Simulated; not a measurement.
# An interface of Al on Ti

Method: DFT PBEsol, scalar-relativistic, plane waves, PAW.

## 1. The structure to begin with

Symmetry: Fm-3m, No. 225, cubic system. The conventional cell has a = 4.056 Å, b = 4.056 Å, c = 4.056 Å, α = 90.00°, β = 90.00°, γ = 90.00°. Ti (site symmetry m-3m) is surrounded by 12 Ti at 2.87 Å.

Structure file:

```cif
data_structure
_symmetry_space_group_name_H-M 'Fm-3m'
_symmetry_Int_Tables_number 225
_cell_length_a 4.0558
_cell_length_b 4.0558
_cell_length_c 4.0558
_cell_angle_alpha 90.000
_cell_angle_beta 90.000
_cell_angle_gamma 90.000
_cell_volume 66.72
loop_
_atom_site_label
_atom_site_type_symbol
_atom_site_symmetry_multiplicity
_atom_site_Wyckoff_symbol
_atom_site_fract_x
_atom_site_fract_y
_atom_site_fract_z
_atom_site_occupancy
Ti1 Ti 4 a 0.00000 0.00000 0.00000 1
```

It is the result of an earlier relaxation at this level (volume 16.68 Å³/atom; gap on the mesh: none (metal)).

## 2. The film's bulk: Al

Relaxed beforehand at this level: -524.5453 eV/atom, gap on the mesh none (metal).

```
Al
1.0
     0.00000   -2.00778   -2.00778
     2.00778    0.00000   -2.00778
     2.00778   -2.00778    0.00000
Al
1
Direct
  0.00000 0.00000 0.00000
```


## 3. Al strained to the base's plane

The (100) plane of Al is fitted to the (100) plane of Ti, a strain of +1.0 % along x and +1.0 % along y; the third vector and the atoms relax.

The input, input.yaml:

```yaml
crystal:
  lattice:
    - [2.8679136057, 0.0, 0.0]
    - [0.0, 2.8679136057, 0.0]
    - [1.4339568028, 1.4339568028, 1.983870337]
  atoms:
    - { symbol: Al, position: [0.0, 0.0, 0.0] }
basis:
  ecutwfc: 420
kpoints:
  mp_grid: { grid: [12, 12, 17] }
hamiltonian:
  xc: pbesol
scf:
  occupations: { method: gaussian, width: 0.1 }
output:
  forces: true
  stress: true
  eigenvalues: true
relax:
  adjacent_minimum: "off"
  f_tol: 0.01
  max_steps: 50
  cell: { fix: [a, b, gamma], stress_tol: 0.1 }
```

Q: Estimate wall time and peak memory on 1 thread of an x86-64 CPU, shared host.

About 39 s, with a peak of 0.41 GiB.
